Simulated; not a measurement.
# CO on Re (Rhenium) (001), part 2 of 4

The task, for Re (Rhenium): cut and relax a (001) slab, then compare the adsorption sites of CO.

DFT PBE, scalar-relativistic, plane waves, PAW.

### 4 Start: CO, top (Re)

The input, input.yaml:

```yaml
crystal:
  lattice:
    - [5.5497741656, 0.0, 0.0]
    - [-2.7748870828, 4.8062454127, 0.0]
    - [0.0, 0.0, 24.6341279365]
  atoms:
    - { symbol: Re, position: [0.1666666667, 0.3333333333, 0.3450497628] }
    - { symbol: Re, position: [0.1666666667, 0.8333333333, 0.3450497628] }
    - { symbol: Re, position: [0.6666666667, 0.3333333333, 0.3450497628] }
    - { symbol: Re, position: [0.6666666667, 0.8333333333, 0.3450497628] }
    - { symbol: Re, position: [0.3333333333, 0.1666666667, 0.4330814145] }
    - { symbol: Re, position: [0.3333333333, 0.6666666667, 0.4330814145] }
    - { symbol: Re, position: [0.8333333333, 0.1666666667, 0.4330814145] }
    - { symbol: Re, position: [0.8333333333, 0.6666666667, 0.4330814145] }
    - { symbol: Re, position: [0.1666666667, 0.3333333333, 0.5211036368] }
    - { symbol: Re, position: [0.1666666667, 0.8333333333, 0.5211036368] }
    - { symbol: Re, position: [0.6666666667, 0.3333333333, 0.5211036368] }
    - { symbol: Re, position: [0.6666666667, 0.8333333333, 0.5211036368] }
    - { symbol: C, position: [0.1666666667, 0.3333333333, 0.615281925] }
    - { symbol: O, position: [0.1666666667, 0.3333333333, 0.6619651282] }
basis:
  ecutwfc: 420
kpoints:
  mp_grid: { grid: [6, 6, 1] }
hamiltonian:
  xc: pbe
scf:
  occupations: { method: gaussian, width: 0.1 }
output:
  forces: true
  eigenvalues: true
relax:
  adjacent_minimum: "off"
  f_tol: 0.03
  max_steps: 70
  constraints: [{ sites: [0, 1, 2, 3] }]
efield:
  axis: 3
  dipole_correction: true
```

Run with:

```sh
> dft run input.yaml --threads 2 --pin off --max-ram 5120MiB --backend cpu --events-out ev --progress --plain --runs-dir out
```

What it wrote:

```text
Warning: RAYON_NUM_THREADS=2 ignored (pool sized by the plan → 2); use --threads N
Engine: dft, aarch64-unknown-linux-gnu
Pseudopotentials: kind: paw
Pseudopotential: Re, paw, valence charge 15, recommended cutoff 420 eV (normal), Re.paw
Pseudopotential: C, paw, valence charge 4, recommended cutoff 420 eV (normal), C.paw
Pseudopotential: O, paw, valence charge 6, recommended cutoff 420 eV (normal), O.paw
Functional definition: PBE
  parameter kappa = 0.804
  parameter beta = 0.06672455060314922
  exchange = pbe_x(kappa = kappa, mu = beta*pi^2/3)
  correlation = pbe_c(beta = beta)
Crystal: 14 atoms, lattice volume = 657.080 Å³
Basis set: ecut = 420 eV, 12851 PW (Γ), exchange–correlation on 80×80×360 points (8 copies of the dense FFT grid, shifted against one another)
Bands: 114, of which v1, the nominal top of the filled ones, is band 95 counted from 1 (94 counted from 0)
Symmetry: 6 space group operations
Space group: P3m1 (ITA 156), of the structure as read, at distance tolerance 8.7e-5 Å
k-points: 7 of 36 (time reversal used)
Non-local potential: Re, projectors of the file, l = 0: 3, l = 1: 2, l = 2: 2, l = 3: 1
Non-local potential: C, projectors of the file, l = 0: 2, l = 1: 2, l = 2: 1
Non-local potential: O, projectors of the file, l = 0: 2, l = 1: 2, l = 2: 1
PAW form: soft (Blöchl's): semilocal exchange-correlation on the pseudo side does not see the compensation charge
PAW one-centre angular grid: Re, 590 points (default); XC on 64 Gauss nodes
PAW one-centre angular grid: C, 110 points (default); XC on 64 Gauss nodes
PAW one-centre angular grid: O, 110 points (default); XC on 64 Gauss nodes
Initial density: superposition of atomic densities (neutral atoms: chi_scale 0, normalization atom), corrected by the library's trained network
Initial wavefunctions: pseudopotential atomic-orbital guess
Functional: x = pbe(κ = 0.804, μ = 0.2195149727645171), c = pbe(β = 0.06672455060314922)
SCF iter   1: F=—  HF=-131225.307678 eV  |F-HF|=—  |Δ(HF+E_count)|=         —  Δρ=9.24e-3  dr2=6.01e0  ethr=1.77e-3  p=0.015 e·Å  D=4.20e-3 V/Å  ΔV_dip=-0.10 eV  dr2_dipole=1.07e0  V_vac-E_F(+/−)=5.14/5.24 eV  ⟨swp⟩=9.4  Hψ=3989  notcnv=0
efield: sawtooth ramp at fractional position 0.9535 (placed from the atoms, in the widest stretch of the axis that holds none; the zero of the levels goes with the place), width 0.1000; the density the first Hamiltonian is built on has a dipole p = 0.015 e·Å; the dipole correction subtracts the counter field D = 4.20e-3 V/Å, which shifts the + side's vacuum level by -0.10 eV against the − side's; the planar-averaged density in the ramp window peaks in size at 4.0e-5 e/Å³
preconditioner: auto → LDOS  [metal: Δε(μ)=0.035 eV  Ē_g=5.118 eV  σ=0.100 eV  W_gap=0.19  n_scr=106 (ndim 8)  ℏωp=13.9 eV  f_vac=0.625  D(μ)=20.86/eV (n_scr^D=150)  β→1.0]
SCF iter   2: F=—  HF=-131225.124000 eV  |F-HF|=—  |Δ(HF+E_count)|=   1.84e-1  Δρ=4.21e-3  dr2=6.82e-1  ethr=1.77e-3  p=0.049 e·Å  D=1.34e-2 V/Å  ΔV_dip=-0.33 eV  dr2_dipole=1.77e-1  V_vac-E_F(+/−)=4.87/5.20 eV  ⟨swp⟩=2.0  Hψ=959  notcnv=0  defer=34
SCF iter   3: F=—  HF=-131225.113185 eV  |F-HF|=—  |Δ(HF+E_count)|=   1.08e-2  Δρ=2.21e-3  dr2=2.05e-1  ethr=3.59e-4  p=0.028 e·Å  D=7.61e-3 V/Å  ΔV_dip=-0.19 eV  dr2_dipole=1.64e-2  V_vac-E_F(+/−)=5.00/5.19 eV  ⟨swp⟩=2.4  Hψ=1035  notcnv=0  defer=71
SCF iter   4: F=—  HF=-131225.100794 eV  |F-HF|=—  |Δ(HF+E_count)|=   1.24e-2  Δρ=3.67e-4  dr2=2.68e-3  ethr=1.08e-4  p=0.028 e·Å  D=7.69e-3 V/Å  ΔV_dip=-0.19 eV  dr2_dipole=4.34e-4  V_vac-E_F(+/−)=4.95/5.14 eV  ⟨swp⟩=2.0  Hψ=987  notcnv=0  defer=71
SCF iter   5: F=—  HF=-131225.101284 eV  |F-HF|=—  |Δ(HF+E_count)|=   4.89e-4  Δρ=1.56e-4  dr2=4.29e-4  ethr=1.41e-6  p=0.024 e·Å  D=6.52e-3 V/Å  ΔV_dip=-0.16 eV  dr2_dipole=1.76e-5  V_vac-E_F(+/−)=4.96/5.12 eV  ⟨swp⟩=2.7  Hψ=1320  notcnv=0  defer=62
SCF iter   6: F=—  HF=-131225.101284 eV  |F-HF|=—  |Δ(HF+E_count)|=   6.22e-7  Δρ=5.73e-5  dr2=9.07e-5  ethr=2.26e-7  p=0.023 e·Å  D=6.40e-3 V/Å  ΔV_dip=-0.16 eV  dr2_dipole=2.07e-5  V_vac-E_F(+/−)=4.96/5.11 eV  ⟨swp⟩=2.0  Hψ=1045  notcnv=0  defer=62
SCF iter   7: F=-131225.101270 eV  HF=-131225.101288 eV  |F-HF|=1.83e-5  |Δ(HF+E_count)|=   3.78e-6  Δρ=2.62e-5  dr2=1.99e-5  ethr=1.18e-8  p=0.023 e·Å  D=6.26e-3 V/Å  ΔV_dip=-0.15 eV  dr2_dipole=2.60e-6  V_vac-E_F(+/−)=4.95/5.11 eV  ⟨swp⟩=14.7  Hψ=3929  notcnv=0
SCF 1 converged in 7 iterations: F = -131225.101270 eV  dr2 = 1.99e-5
relax step   1: F+E_penalty+E_count = -131225.10126971 eV  Δ(F+E_penalty+E_count) = +0.000e0 eV  max|allowed force component| = 3.063e0 eV/Å  Δτ_max = 0.0000 Å  (7 SCF iters, dr2 threshold 2.25e-5 eV, accepted)
[... 12 lines left out ...]
relax step   2: F+E_penalty+E_count = -131225.72434182 eV  Δ(F+E_penalty+E_count) = -6.231e-1 eV  max|allowed force component| = 1.269e0 eV/Å  Δτ_max = 0.1989 Å  (6 SCF iters, dr2 threshold 1.00e-4 eV, accepted)
[... 10 lines left out ...]
relax step   3: F+E_penalty+E_count = -131225.75337428 eV  Δ(F+E_penalty+E_count) = -2.903e-2 eV  max|allowed force component| = 3.571e-1 eV/Å  Δτ_max = 0.0864 Å  (6 SCF iters, dr2 threshold 1.00e-4 eV, accepted)
[... 9 lines left out ...]
relax step   4: F+E_penalty+E_count = -131225.76201562 eV  Δ(F+E_penalty+E_count) = -8.641e-3 eV  max|allowed force component| = 1.022e-1 eV/Å  Δτ_max = 0.0332 Å  (6 SCF iters, dr2 threshold 1.01e-5 eV, accepted)
[... 9 lines left out ...]
relax step   5: F+E_penalty+E_count = -131225.76212349 eV  Δ(F+E_penalty+E_count) = -1.079e-4 eV  max|allowed force component| = 1.373e-2 eV/Å  Δτ_max = 0.0055 Å  (6 SCF iters, accepted)
SCF converged after 6 iterations
Free energy (F): -131225.762123 eV
Harris-Foulkes:  -131225.762123 eV  (|F-HF|=1.44e-8)
Internal energy: -131225.673344 eV  (E = F + TS)
E sigma→0 (E₀):  -131225.717734 eV
Entropy (-TS):   -0.088780 eV (-6.341 meV/atom)
Fermi energy:    2.984585 eV
Dipole field:    D = -0.024944 V/Å  (p = -0.090579 e·Å, saw-weighted, corrected)
Work function:   Φ+ = 5.6243 eV   Φ− = 5.0098 eV
Levels:          The Fermi level and band energies are counted from a zero that moves with the ramp; work functions are not
--- Per-component energies (eV) ---
  E_band       = -4703.024828
  E_kinetic    = 6722.080280
  E_local      = -264813.275545  (includes V_loc(G=0)·N_el)
  E_nonlocal   = 668.920847
  E_hartree    = 129134.066253
  E_xc         = -4950.552151
  E_vxc        = -3777.200215  (∫ρ·V_xc dr)
  E_paw        = -104166.173945  (= ΣΔE_a)
  E_vpaw       = -1764.645959  (= ΣTr[D̂ρ^β])
  E_aug_tail   = 0.001559  (compensation charges beyond the density's cutoff)
  E_efield     = 0.001130  (sawtooth field / dipole correction)
  E_vefield    = -6.984879  (∫n·V_field dr)
  E_ewald      = 106179.258228
  E_smearing   = -0.088780  (= −TS)
  E_closure    = 0.000000  (closes the sum)
  Σ components = -131225.762123   (vs F -131225.762123, Δ=0.00e0)
--- Forces (eV/Å), atoms counted from 1 ---
  atom   1  Re    -0.00000000    -0.00000000    -0.11936507
  atom   2  Re     0.05057510     0.02919954     0.03799773
  atom   3  Re    -0.00000000    -0.05839909     0.03799773
  atom   4  Re    -0.05057510     0.02919954     0.03799773
  atom   5  Re    -0.00305452     0.00176353     0.00038745
  atom   6  Re    -0.00000000    -0.00352706     0.00038745
  atom   7  Re     0.00305452     0.00176353     0.00038745
  atom   8  Re     0.00000000    -0.00000000     0.00188794
  atom   9  Re     0.00000000    -0.00000000    -0.01372922
  atom  10  Re    -0.00085124    -0.00049146    -0.00013106
  atom  11  Re    -0.00000000     0.00098293    -0.00013106
  atom  12  Re     0.00085124    -0.00049146    -0.00013106
  atom  13  C     -0.00000000    -0.00000000     0.00775360
  atom  14  O      0.00000000     0.00000000     0.00861568
  max |Σ_I F_I| component: 7.47e-5 eV/Å
--- Band table (eV; the first three rows and the last of 7) ---
  k-point 0: bands = ["-76.9356", "-76.8491", "-76.8425", "-76.8315", "-76.8315", "-76.8024", "-76.7976", "-76.7976", "-76.7554", "-76.7554", "-76.7435", "-76.6990", "-39.4023", "-39.4015", "-39.4015", "-39.3412", "-39.2571", "-39.2375", "-39.2375", "-39.0470", "-39.0458", "-39.0458", "-38.8791", "-38.8293", "-38.8293", "-38.8029", "-38.6677", "-38.6449", "-38.6449", "-38.6275", "-38.6081", "-38.6081", "-38.5003", "-38.4907", "-38.4907", "-38.4581", "-38.4190", "-38.4190", "-38.3926", "-38.3926", "-38.3617", "-38.3551", "-38.3405", "-38.3405", "-38.2234", "-38.2234", "-38.1830", "-38.1830", "-20.1939", "-6.4841", "-5.8493", "-4.1793", "-3.6396", "-3.5220", "-3.3133", "-3.3133", "-3.1900", "-3.1039", "-3.1039", "-2.8816", "-2.8816", "-2.6731", "-2.5270", "-2.5118", "-2.5118", "-1.3425", "-1.3250", "-1.3250", "-0.8152", "-0.8152", "-0.6940", "0.5200", "0.5200", "0.5883", "1.1122", "1.1122", "1.1156", "1.3642", "1.3940", "1.3940", "1.4402", "1.4849", "1.4849", "2.0258", "2.0850", "2.0850", "2.2605", "2.2605", "2.9742", "3.0265", "3.0265", "3.3763", "3.4724", "3.4724", "3.5527", "3.7219", "3.7219", "3.7282", "4.0938", "4.0938", "5.0301", "5.1635", "5.1635", "5.7629", "5.7629", "5.9863", "5.9863", "6.1985", "6.1985", "6.2508", "6.3196", "6.5169", "6.5169", "6.8285"]
[... 3 lines left out ...]
--- Relaxed structure (5 steps of the walk, 5 accepted, 0 SCFs on fresh bases) ---
  F+E_penalty+E_count = -131225.76212349 eV   max|allowed force component| = 1.373e-2 eV/Å
  atoms:
    - { symbol: Re, position: [0.16666666666666666, 0.3333333333333333, 0.3450497628] }
    - { symbol: Re, position: [0.16666666666666663, 0.8333333333333333, 0.3450497628] }
    - { symbol: Re, position: [0.6666666666666667, 0.3333333333333333, 0.3450497628] }
    - { symbol: Re, position: [0.6666666666666667, 0.8333333333333333, 0.3450497628] }
    - { symbol: Re, position: [0.33166193097738883, 0.16833806902261128, 0.43271934906128234] }
    - { symbol: Re, position: [0.3316619309773888, 0.6633238619547774, 0.43271934906128234] }
    - { symbol: Re, position: [0.8366761380452228, 0.16833806902261128, 0.43271934906128234] }
    - { symbol: Re, position: [0.8333333333333335, 0.6666666666666666, 0.4333498758975762] }
    - { symbol: Re, position: [0.16666666666666666, 0.3333333333333333, 0.5265433455587185] }
    - { symbol: Re, position: [0.16745900956843418, 0.833729504784217, 0.5194510016117179] }
    - { symbol: Re, position: [0.666270495215783, 0.3325409904315658, 0.5194510016117179] }
    - { symbol: Re, position: [0.666270495215783, 0.833729504784217, 0.5194510016117179] }
    - { symbol: C, position: [0.16666666666666666, 0.3333333333333333, 0.6063963208237042] }
    - { symbol: O, position: [0.16666666666666666, 0.3333333333333333, 0.6534970563392962] }
```

It took 4.5 min on 2 threads of Arm Neoverse N1, shared host; peak memory 1.3 GiB.

Step by step:

```csv
step,E - E(step 1) (eV/cell),largest force component (eV/Å)
1,0.0000,3.0635
2,-0.6231,1.2692
3,-0.6521,0.3571
4,-0.6607,0.1022
5,-0.6609,0.0137
```

Step 1 is the start.

This gives work function 5.62 eV (top face), 5.01 eV (bottom face); dipole along +c -0.091 e·Å per cell.

### 5 CO at the hollow (nearest Re) site

input.yaml: that of step 4 with these lines changed.

```diff
@@ -18,4 +18,4 @@
     - { symbol: Re, position: [0.6666666667, 0.8333333333, 0.5211036368] }
-    - { symbol: C, position: [0.1666666667, 0.3333333333, 0.615281925] }
-    - { symbol: O, position: [0.1666666667, 0.3333333333, 0.6619651282] }
+    - { symbol: C, position: [0.0, 0.0, 0.5893017076] }
+    - { symbol: O, position: [0.0, 0.0, 0.6359849108] }
 basis:
```

Run with:

```sh
> dft run input.yaml --threads 2 --pin off --max-ram 5120MiB --backend cpu --events-out ev --progress --plain --runs-dir out
```

What it wrote:

```text
Warning: RAYON_NUM_THREADS=2 ignored (pool sized by the plan → 2); use --threads N
[... 10 set-up lines as earlier in the session ...]
Crystal: 14 atoms, lattice volume = 657.080 Å³
Basis set: ecut = 420 eV, 12851 PW (Γ), exchange–correlation on 80×80×360 points (8 copies of the dense FFT grid, shifted against one another)
Bands: 114, of which v1, the nominal top of the filled ones, is band 95 counted from 1 (94 counted from 0)
[... 2 set-up lines as earlier in the session ...]
k-points: 7 of 36 (time reversal used)
[... 10 set-up lines as earlier in the session ...]
SCF iter   1: F=—  HF=-131225.679984 eV  |F-HF|=—  |Δ(HF+E_count)|=         —  Δρ=1.04e-2  dr2=4.37e0  ethr=1.77e-3  p=-0.194 e·Å  D=-5.35e-2 V/Å  ΔV_dip=1.32 eV  dr2_dipole=1.44e-1  V_vac-E_F(+/−)=6.46/5.14 eV  ⟨swp⟩=9.9  Hψ=4093  notcnv=0
efield: sawtooth ramp at fractional position 0.9405 (placed from the atoms, in the widest stretch of the axis that holds none; the zero of the levels goes with the place), width 0.1000; the density the first Hamiltonian is built on has a dipole p = -0.194 e·Å; the dipole correction subtracts the counter field D = -5.35e-2 V/Å, which shifts the + side's vacuum level by +1.32 eV against the − side's; the planar-averaged density in the ramp window peaks in size at 3.0e-5 e/Å³
preconditioner: auto → LDOS  [metal: Δε(μ)=0.002 eV  Ē_g=5.489 eV  σ=0.100 eV  W_gap=0.01  n_scr=106 (ndim 8)  ℏωp=14.0 eV  f_vac=0.634  D(μ)=13.56/eV (n_scr^D=80)  β→1.0]
SCF iter   2: F=—  HF=-131225.436866 eV  |F-HF|=—  |Δ(HF+E_count)|=   2.43e-1  Δρ=5.79e-3  dr2=7.82e-1  ethr=1.77e-3  p=-0.080 e·Å  D=-2.21e-2 V/Å  ΔV_dip=0.54 eV  dr2_dipole=5.94e-2  V_vac-E_F(+/−)=5.50/4.96 eV  ⟨swp⟩=2.1  Hψ=1130  notcnv=0  defer=74
SCF iter   3: F=—  HF=-131225.393909 eV  |F-HF|=—  |Δ(HF+E_count)|=   4.30e-2  Δρ=1.54e-3  dr2=1.04e-1  ethr=4.12e-4  p=-0.097 e·Å  D=-2.67e-2 V/Å  ΔV_dip=0.66 eV  dr2_dipole=2.34e-4  V_vac-E_F(+/−)=5.69/5.04 eV  ⟨swp⟩=2.0  Hψ=1171  notcnv=0  defer=68
SCF iter   4: F=—  HF=-131225.388484 eV  |F-HF|=—  |Δ(HF+E_count)|=   5.42e-3  Δρ=3.02e-4  dr2=2.70e-3  ethr=5.46e-5  p=-0.090 e·Å  D=-2.48e-2 V/Å  ΔV_dip=0.61 eV  dr2_dipole=3.43e-4  V_vac-E_F(+/−)=5.62/5.01 eV  ⟨swp⟩=2.1  Hψ=980  notcnv=0  defer=68
SCF iter   5: F=—  HF=-131225.388999 eV  |F-HF|=—  |Δ(HF+E_count)|=   5.15e-4  Δρ=1.29e-4  dr2=3.96e-4  ethr=1.42e-6  p=-0.090 e·Å  D=-2.48e-2 V/Å  ΔV_dip=0.61 eV  dr2_dipole=3.00e-5  V_vac-E_F(+/−)=5.61/5.00 eV  ⟨swp⟩=3.1  Hψ=1479  notcnv=0  defer=68
SCF iter   6: F=—  HF=-131225.388995 eV  |F-HF|=—  |Δ(HF+E_count)|=   4.14e-6  Δρ=3.71e-5  dr2=3.26e-5  ethr=2.08e-7  p=-0.090 e·Å  D=-2.48e-2 V/Å  ΔV_dip=0.61 eV  dr2_dipole=8.75e-6  V_vac-E_F(+/−)=5.61/5.00 eV  ⟨swp⟩=2.1  Hψ=1127  notcnv=0  defer=69
SCF iter   7: F=-131225.389001 eV  HF=-131225.389002 eV  |F-HF|=7.67e-7  |Δ(HF+E_count)|=   6.37e-6  Δρ=1.15e-5  dr2=2.66e-6  ethr=1.18e-8  p=-0.090 e·Å  D=-2.49e-2 V/Å  ΔV_dip=0.61 eV  dr2_dipole=8.51e-8  V_vac-E_F(+/−)=5.61/5.00 eV  ⟨swp⟩=14.7  Hψ=3846  notcnv=0
SCF 1 converged in 7 iterations: F = -131225.389001 eV  dr2 = 2.66e-6
relax step   1: F+E_penalty+E_count = -131225.38900095 eV  Δ(F+E_penalty+E_count) = +0.000e0 eV  max|allowed force component| = 4.291e0 eV/Å  Δτ_max = 0.0000 Å  (7 SCF iters, dr2 threshold 2.25e-5 eV, accepted)
[... 13 lines left out ...]
relax step   2: F+E_penalty+E_count = -131225.67999588 eV  Δ(F+E_penalty+E_count) = -2.910e-1 eV  max|allowed force component| = 2.290e0 eV/Å  Δτ_max = 0.1309 Å  (7 SCF iters, dr2 threshold 1.00e-4 eV, accepted)
[... 9 lines left out ...]
relax step   3: F+E_penalty+E_count = -131225.76416897 eV  Δ(F+E_penalty+E_count) = -8.417e-2 eV  max|allowed force component| = 1.188e-1 eV/Å  Δτ_max = 0.0665 Å  (6 SCF iters, dr2 threshold 1.00e-4 eV, accepted)
[... 9 lines left out ...]
relax step   4: F+E_penalty+E_count = -131225.76475638 eV  Δ(F+E_penalty+E_count) = -5.874e-4 eV  max|allowed force component| = 1.257e-2 eV/Å  Δτ_max = 0.0088 Å  (6 SCF iters, accepted)
SCF converged after 6 iterations
Free energy (F): -131225.764756 eV
Harris-Foulkes:  -131225.764756 eV  (|F-HF|=7.67e-8)
Internal energy: -131225.681079 eV  (E = F + TS)
E sigma→0 (E₀):  -131225.722918 eV
Entropy (-TS):   -0.083678 eV (-5.977 meV/atom)
Fermi energy:    2.758516 eV
Dipole field:    D = -0.045999 V/Å  (p = -0.167034 e·Å, saw-weighted, corrected)
Work function:   Φ+ = 6.1570 eV   Φ− = 5.0238 eV
Levels:          The Fermi level and band energies are counted from a zero that moves with the ramp; work functions are not
--- Per-component energies (eV) ---
  E_band       = -4742.263813
  E_kinetic    = 6725.485424
  E_local      = -268539.154883  (includes V_loc(G=0)·N_el)
  E_nonlocal   = 668.506505
  E_hartree    = 130978.190975
  E_xc         = -4951.637691
  E_vxc        = -3778.830351  (∫ρ·V_xc dr)
  E_paw        = -104166.116502  (= ΣΔE_a)
  E_vpaw       = -1764.368505  (= ΣTr[D̂ρ^β])
  E_aug_tail   = 0.001530  (compensation charges beyond the density's cutoff)
  E_efield     = 0.003842  (sawtooth field / dipole correction)
  E_vefield    = -10.339812  (∫n·V_field dr)
  E_ewald      = 108059.039721
  E_smearing   = -0.083678  (= −TS)
  E_closure    = -0.000000  (closes the sum)
  Σ components = -131225.764756   (vs F -131225.764756, Δ=0.00e0)
--- Forces (eV/Å), atoms counted from 1 ---
  atom   1  Re     0.00000000    -0.04432151    -0.06249779
  atom   2  Re    -0.03838355     0.02216075    -0.06249779
  atom   3  Re    -0.00000000     0.00000000     0.24115155
  atom   4  Re     0.03838355     0.02216075    -0.06249779
  atom   5  Re    -0.01088718    -0.00628571    -0.00379244
  atom   6  Re     0.00000000     0.00000000    -0.00762240
  atom   7  Re     0.01088718    -0.00628571    -0.00379244
  atom   8  Re     0.00000000     0.01257143    -0.00379244
  atom   9  Re    -0.00000000     0.00093570    -0.01153512
  atom  10  Re     0.00081034    -0.00046785    -0.01153512
  atom  11  Re     0.00000000     0.00000000    -0.00794006
  atom  12  Re    -0.00081034    -0.00046785    -0.01153512
  atom  13  C      0.00000000     0.00000000     0.00376343
  atom  14  O     -0.00000000    -0.00000000     0.00392736
  max |Σ_I F_I| component: 1.96e-4 eV/Å
--- Band table (eV; the first three rows and the last of 7) ---
  k-point 0: bands = ["-77.1726", "-77.1136", "-77.0681", "-77.0504", "-77.0504", "-77.0278", "-77.0188", "-77.0188", "-76.9937", "-76.9465", "-76.9209", "-76.9209", "-39.6131", "-39.5834", "-39.5834", "-39.5644", "-39.5286", "-39.4759", "-39.4759", "-39.3371", "-39.2786", "-39.2786", "-39.0807", "-39.0287", "-39.0282", "-39.0282", "-38.8894", "-38.8894", "-38.8269", "-38.8137", "-38.8137", "-38.8127", "-38.7287", "-38.7171", "-38.7171", "-38.6944", "-38.6944", "-38.6763", "-38.6184", "-38.6184", "-38.5706", "-38.5563", "-38.5563", "-38.5548", "-38.4964", "-38.4964", "-38.3777", "-38.3777", "-19.3980", "-7.7713", "-6.0858", "-4.3182", "-3.9412", "-3.7081", "-3.7081", "-3.5335", "-3.3887", "-3.3887", "-3.3066", "-3.0837", "-2.8858", "-2.8858", "-2.6061", "-2.6061", "-2.2597", "-1.5824", "-1.5824", "-1.1594", "-0.8869", "-0.8869", "-0.5253", "0.2975", "0.2975", "0.5912", "0.7675", "0.9163", "0.9163", "1.0986", "1.0986", "1.1120", "1.1983", "1.1983", "1.2909", "1.7255", "1.7255", "1.9695", "1.9695", "2.0512", "2.3049", "2.7622", "2.7622", "3.1387", "3.1387", "3.3963", "3.4373", "3.5155", "3.5155", "3.7542", "3.7542", "3.9438", "4.9198", "4.9198", "5.0258", "5.3710", "5.3710", "5.8070", "5.8070", "5.9033", "6.0097", "6.0097", "6.2810", "6.2810", "6.3356", "6.5857"]
[... 3 lines left out ...]
--- Relaxed structure (4 steps of the walk, 4 accepted, 0 SCFs on fresh bases) ---
  F+E_penalty+E_count = -131225.76475638 eV   max|allowed force component| = 1.257e-2 eV/Å
  atoms:
    - { symbol: Re, position: [0.16666666666666666, 0.3333333333333333, 0.3450497628] }
    - { symbol: Re, position: [0.16666666666666657, 0.8333333333333334, 0.3450497628] }
    - { symbol: Re, position: [0.6666666666666667, 0.3333333333333333, 0.3450497628] }
    - { symbol: Re, position: [0.6666666666666667, 0.8333333333333334, 0.3450497628] }
    - { symbol: Re, position: [0.33186609610279827, 0.16593304805139916, 0.43318687359770386] }
    - { symbol: Re, position: [0.3333333333333333, 0.6666666666666666, 0.42974946103539996] }
    - { symbol: Re, position: [0.8340669519486008, 0.16593304805139916, 0.43318687359770386] }
    - { symbol: Re, position: [0.8340669519486008, 0.6681339038972016, 0.43318687359770386] }
    - { symbol: Re, position: [0.16851712719506856, 0.3370342543901371, 0.5230706979054162] }
    - { symbol: Re, position: [0.1685171271950685, 0.8314828728049315, 0.5230706979054162] }
    - { symbol: Re, position: [0.6666666666666667, 0.3333333333333333, 0.5185382091079164] }
    - { symbol: Re, position: [0.6629657456098629, 0.8314828728049315, 0.5230706979054162] }
    - { symbol: C, position: [-3.1909471284896107e-17, -2.3790493383670792e-17, 0.5815079092968687] }
    - { symbol: O, position: [-3.190947128489612e-17, -2.3790493383670805e-17, 0.6302811049327084] }
```

Wall time 3.7 min (2 threads of Arm Neoverse N1, shared host); peak memory 1.3 GiB.

Relaxation path:

```
step  E - E(step 1) (eV/cell)  largest force component (eV/Å)
   1                   0.0000                          4.2905
   2                  -0.2910                          2.2899
   3                  -0.3752                          0.1188
   4                  -0.3758                          0.0126
```

Step 1 is the start.

This gives work function 6.16 eV (top face), 5.02 eV (bottom face); dipole along +c -0.167 e·Å per cell.

(Continued in part 3 of 4.)
